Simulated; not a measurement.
# Tl: how much relativity matters, part 2 of 2

Aim: hold the cell of Tl and change the physics step by step: no relativity; spin-orbit coupling on; point nuclei; inner shells corrected to Dirac's equation.

DFT PBE; a database cell (COD). «Crystal datasets» are all-electron PAW datasets made for this crystal. The steps go on from the part before.

## Step 4: Spin-orbit coupling on, PAW

input.yaml

```yaml
crystal:
  lattice:
    - [-1.941, 1.941, 1.941]
    - [1.941, -1.941, 1.941]
    - [1.941, 1.941, -1.941]
  atoms:
    - { symbol: Tl, position: [0.0, 0.0, 0.0] }
kpoints:
  mp_grid: { grid: [13, 13, 13] }
  band_path:
    path:
      - [0.0, 0.0, 0.0]
      - [0.5, -0.5, 0.5]
      - [0.0, 0.0, 0.5]
      - [0.0, 0.0, 0.0]
      - [0.25, 0.25, 0.25]
      - [0.5, -0.5, 0.5]
      - [0.25, 0.25, 0.25]
      - [0.0, 0.0, 0.5]
    npoints: 5
scf:
  occupations: { method: fermi_dirac, width: 0.05 }
hamiltonian:
  xc: pbe
  pseudopotentials: { kind: paw_fr }
output:
  forces: true
  stress: true
  eigenvalues: true
  efg: { contact_densities: true }
magnetization:
  noncollinear: true
  spin_orbit: true
```

The program printed (excerpt; [...] marks lines left out):

```text
[...]
Pseudopotentials: kind: paw_fr
Pseudopotential: Tl, paw_fr, valence charge 13, recommended cutoff 420 eV (normal)#standard-fr
Functional definition: PBE
[...]
non-collinear run that drives no moment, with spin-orbit: no starting moment large enough to seed its density (crystal.atoms[].spin), no starting occupations that ask for one, no magnetisation constraint and no magnetic field, so the semilocal B_xc is pinned to zero
Crystal: 1 atoms, lattice volume = 29.251 Å³
Basis set: ecut = 420 eV, 603 PW (Γ), exchange–correlation on 48×48×48 points (8 copies of the dense FFT grid, shifted against one another)
Bands: 22, of which v1, the nominal top of the filled ones, is band 13 counted from 1 (12 counted from 0)
Symmetry: 48 space group operations + 48 with time reversal
Magnetic group: BNS 229.141 (UNI 1643), of the structure as read, at distance tolerance 3.1e-5 Å
[...]
SCF converged after 7 iterations
Magnetization: |M| = 0.0000 μB,  M = (+0.0000, +0.0000, +0.0000) μB
Absolute magnetization: 0.0000 μB (∫|m|)
  site 0: m = (+0.0000, +0.0000, +0.0000) μB, |m| = 0.0000 μB  (R = 1.39 Å)
Free energy (F): -11479.954811 eV
[...]
E sigma→0 (E₀):  -11479.952153 eV
Entropy (-TS):   -0.005315 eV (-5.315 meV/atom)
Fermi energy:    9.898486 eV
[...]
--- Forces (eV/Å), atoms counted from 1 ---
  atom   1  Tl    -0.00000000    -0.00000000     0.00000000
[...]
--- Stress (GPa, compression-positive) ---
        1.726122      -0.000000      -0.000000
        0.000000       1.726122       0.000000
        0.000000       0.000000       1.726122
  P = ⅓ Tr σ = 1.7261 GPa (17.261 kbar)
--- PAW observables at the nuclei: V_zz in 10²¹ V/m², potentials from the cell's mean, atoms counted from 1 ---
  atom   1  Tl V_zz =    -0.000000   η = 0.0000   by run symmetry: forbidden
            electrostatic potential = -17233.410614 V   contact ρ = 15465302.433490 e/Å³
--- Band table (eV; the first three rows and the last of 84) ---
[... band rows left out ...]
[...]
```

It took 14 s on 1 thread, shared host.

This run gives: pressure 1.73 GPa; no gap.

## Step 5: Point nuclei, LAPW

input.yaml

```yaml
crystal:
  lattice:
    - [-1.941, 1.941, 1.941]
    - [1.941, -1.941, 1.941]
    - [1.941, 1.941, -1.941]
  atoms:
    - { symbol: Tl, position: [0.0, 0.0, 0.0] }
kpoints:
  mp_grid: { grid: [13, 13, 13] }
scf:
  occupations: { method: fermi_dirac, width: 0.05 }
hamiltonian:
  xc: pbe
  pseudopotentials:
    kind: all_electron
    lapw: { basis_error: 0.0005 }
    nuclear_model: point
output:
  forces: true
  stress: true
  eigenvalues: true
```

The program printed (excerpt; [...] marks lines left out):

```text
LAPW: plane waves up to 6.994 Å⁻¹, error target 5.0e-4 eV per atom; small_component_spin mean_spin; Tl in spheres of 1.681 Å, 35 of its electrons in bands, Dirac shells []
[...]
[... 1 set-up line as earlier in the session ...]
Pseudopotential: Tl, LAPW, valence charge 35, Koelling and Harmon's equation, point nucleus
[... 1 set-up line as earlier in the session ...]
[...]
Crystal: 1 atoms, lattice volume = 29.251 Å³
Basis set: ecut = 186.35842639108412 eV, 177 PW (Γ), exchange–correlation at level 2
Bands: 22, of which v1, the nominal top of the filled ones, is band 18 counted from 1 (17 counted from 0)
[... 2 set-up lines as earlier in the session ...]
k-points: 84 of 2197
[...]
SCF iter   1: F=—  HF=-550918.964753 eV  |F-HF|=—  |Δ(HF+E_count)|=         —  Δρ=4.10e-3  dr2=3.89e-3  ethr=1.10e-5  ⟨swp⟩=3.8  Hψ=12420  notcnv=0
[...]
SCF iter   7: F=-550918.939296 eV  HF=-550918.939296 eV  |F-HF|=1.46e-7  |Δ(HF+E_count)|=   1.17e-6  Δρ=2.15e-5  dr2=9.82e-8  ethr=5.45e-9  ⟨swp⟩=2.9  Hψ=5516  notcnv=0
[...]
SCF converged after 7 iterations
Free energy (F): -550918.939296 eV
[...]
E sigma→0 (E₀):  -550918.936480 eV
Entropy (-TS):   -0.005633 eV (-5.633 meV/atom)
Fermi energy:    15.182311 eV
[...]
--- Forces (eV/Å), atoms counted from 1 ---
  atom   1  Tl    -0.00000000     0.00000000    -0.00000000
[...]
--- Stress (GPa, compression-positive) ---
        2.296969      -0.000000      -0.000000
       -0.000000       2.296969       0.000000
       -0.000000       0.000000       2.296969
  P = ⅓ Tr σ = 2.2970 GPa (22.970 kbar)
--- Band table (eV; the first three rows and the last of 84) ---
  k-point 0: bands = ["-111.5536", "-94.7457", "-94.7456", "-94.7456", "-94.7456", "-94.7455", "-94.7455", "-94.7455", "-56.6701", "-56.6701", "-56.6701", "3.5566", "3.5566", "3.5566", "3.9655", "3.9655", "5.3119", "25.8107", "25.8107", "25.8107", "27.4788", "27.4788"]
[...]
```

Wall time 9.7 s (1 thread, shared host).

In short: pressure 2.30 GPa; no gap.

## Step 6: Point nuclei, crystal datasets

input.yaml: that of step 5 with these lines changed.

```diff
@@ -13,6 +13,3 @@
   xc: pbe
-  pseudopotentials:
-    kind: all_electron
-    lapw: { basis_error: 0.0005 }
-    nuclear_model: point
+  pseudopotentials: { kind: all_electron, datasets: crystal, nuclear_model: point }
 output:
@@ -21 +18,2 @@
   eigenvalues: true
+  efg: { contact_densities: true }
```

The program printed (excerpt; [...] marks lines left out):

```text
[...]
Tl: output.efg is read without spin–orbit coupling, which moves field gradients at and beside such atoms by some per cent and up to a factor of two; PAW files take it under magnetization.noncollinear and magnetization.spin_orbit
[...]
[... 1 set-up line as earlier in the session ...]
Pseudopotential: Tl, paw, valence charge 13, recommended cutoff 260 eV (normal), Koelling and Harmon's equation, point nucleus
[... 1 set-up line as earlier in the session ...]
[...]
Crystal: 1 atoms, lattice volume = 29.251 Å³
Basis set: ecut = 260 eV, 321 PW (Γ), exchange–correlation on 36×36×36 points (8 copies of the dense FFT grid, shifted against one another)
Bands: 11, of which v1, the nominal top of the filled ones, is band 7 counted from 1 (6 counted from 0)
[... 2 set-up lines as earlier in the session ...]
k-points: 84 of 2197
[...]
In the spheres:  the bands' charges fall short by 1.5e-6 e at most (sound up to 1e-3)
Fermi energy:    15.182274 eV
[...]
  The terms above E_closure are by the made datasets' own strengths, without shells solved beside the bands.
--- Forces (eV/Å), atoms counted from 1 ---
  atom   1  Tl     0.00000000    -0.00000000     0.00000000
[...]
--- Stress (GPa, compression-positive) ---
        2.297499       0.000000       0.000000
        0.000000       2.297499       0.000000
       -0.000000       0.000000       2.297499
  P = ⅓ Tr σ = 2.2975 GPa (22.975 kbar)
--- PAW observables at the nuclei: V_zz in 10²¹ V/m², potentials from the cell's mean, atoms counted from 1 ---
  atom   1  Tl V_zz =    +0.000000   η = 0.0000   by run symmetry: forbidden
            electrostatic potential = -17148.163264 V   contact ρ = 18573837.514473 e/Å³
--- Band table (eV; the first three rows and the last of 84) ---
  k-point 0: bands = ["3.5566", "3.5566", "3.5566", "3.9655", "3.9655", "5.3119", "25.8106", "25.8106", "25.8106"]
[...]
```

Wall time 4.9 s (1 thread, shared host).

This run gives: pressure 2.30 GPa; no gap.

## Step 7: Inner shells corrected to Dirac's equation, LAPW

input.yaml: that of step 6 with these lines changed.

```diff
@@ -13,3 +13,6 @@
   xc: pbe
-  pseudopotentials: { kind: all_electron, datasets: crystal, nuclear_model: point }
+  pseudopotentials:
+    kind: all_electron
+    lapw: { basis_error: 0.0005 }
+    dirac_shells: { Tl: ["4p", "4d"] }
 output:
@@ -18,2 +21 @@
   eigenvalues: true
-  efg: { contact_densities: true }
```

The program printed (excerpt; [...] marks lines left out):

```text
LAPW: plane waves up to 6.994 Å⁻¹, error target 5.0e-4 eV per atom; small_component_spin mean_spin; Tl in spheres of 1.681 Å, 35 of its electrons in bands, Dirac shells [2p, 3p, 4p, 3d, 4d]
[...]
[... 1 set-up line as earlier in the session ...]
Pseudopotential: Tl, LAPW, valence charge 35, Koelling and Harmon's equation with Dirac's for 2p 3p 4p 3d 4d, gaussian nucleus
[... 1 set-up line as earlier in the session ...]
[...]
Crystal: 1 atoms, lattice volume = 29.251 Å³
Basis set: ecut = 186.37368423216688 eV, 177 PW (Γ), exchange–correlation at level 2
Bands: 22, of which v1, the nominal top of the filled ones, is band 18 counted from 1 (17 counted from 0)
[... 2 set-up lines as earlier in the session ...]
k-points: 84 of 2197
[...]
SCF iter   1: F=—  HF=-551935.333422 eV  |F-HF|=—  |Δ(HF+E_count)|=         —  Δρ=4.11e-3  dr2=3.91e-3  ethr=1.11e-5  ⟨swp⟩=3.8  Hψ=12420  notcnv=0
[...]
SCF iter   7: F=-551935.307943 eV  HF=-551935.307943 eV  |F-HF|=1.47e-7  |Δ(HF+E_count)|=   1.17e-6  Δρ=2.15e-5  dr2=9.87e-8  ethr=5.47e-9  ⟨swp⟩=2.9  Hψ=5517  notcnv=0
[...]
SCF converged after 7 iterations
Free energy (F): -551935.307943 eV
[...]
E sigma→0 (E₀):  -551935.305134 eV
Entropy (-TS):   -0.005617 eV (-5.617 meV/atom)
Fermi energy:    15.192832 eV
[...]
--- Forces (eV/Å), atoms counted from 1 ---
  atom   1  Tl    -0.00000000    -0.00000000     0.00000000
[...]
--- Stress (GPa, compression-positive) ---
        2.315558       0.000000       0.000000
        0.000000       2.315558       0.000000
        0.000000       0.000000       2.315558
  P = ⅓ Tr σ = 2.3156 GPa (23.156 kbar)
--- Band table (eV; the first three rows and the last of 84) ---
  k-point 0: bands = ["-111.3890", "-94.6720", "-94.6719", "-94.6719", "-94.6719", "-94.6718", "-94.6718", "-94.6718", "-56.6239", "-56.6239", "-56.6239", "3.5584", "3.5584", "3.5584", "3.9675", "3.9675", "5.3269", "25.8236", "25.8236", "25.8236", "27.4819", "27.4819"]
[...]
```

Wall time 9.6 s (1 thread, shared host).

This run gives: pressure 2.32 GPa; no gap.

## Step 8: Comparison

| run | pressure (GPa) | SCF cycles, all passes |
| --- | --- | --- |
| no relativity, LAPW | 4.74 | 6 |
| spin-orbit coupling on, LAPW | 1.73 | 8 |
| spin-orbit coupling on, PAW | 1.73 | 7 |
| point nuclei, LAPW | 2.30 | 7 |
| point nuclei, crystal datasets | 2.30 | 7 |
| inner shells corrected to Dirac's equation, LAPW | 2.32 | 7 |

## Step 9: What came out

The summary covers parts 1 to 2.

| quantity | value |
| --- | --- |
| pressure, no relativity, LAPW | 4.74 GPa |
| pressure, spin-orbit coupling on, LAPW | 1.73 GPa |
| pressure, point nuclei, LAPW | 2.30 GPa |
| pressure, inner shells corrected to Dirac's equation, LAPW | 2.32 GPa |

What this shows: Going from no relativity to the scalar-relativistic run with point nuclei moves the pressure by -2.44 GPa; the heaviest element has Z = 81. From that run, spin-orbit coupling moves the pressure by -0.56 GPa. With spin-orbit coupling, PAW lies less than 0.01 GPa from LAPW in pressure.
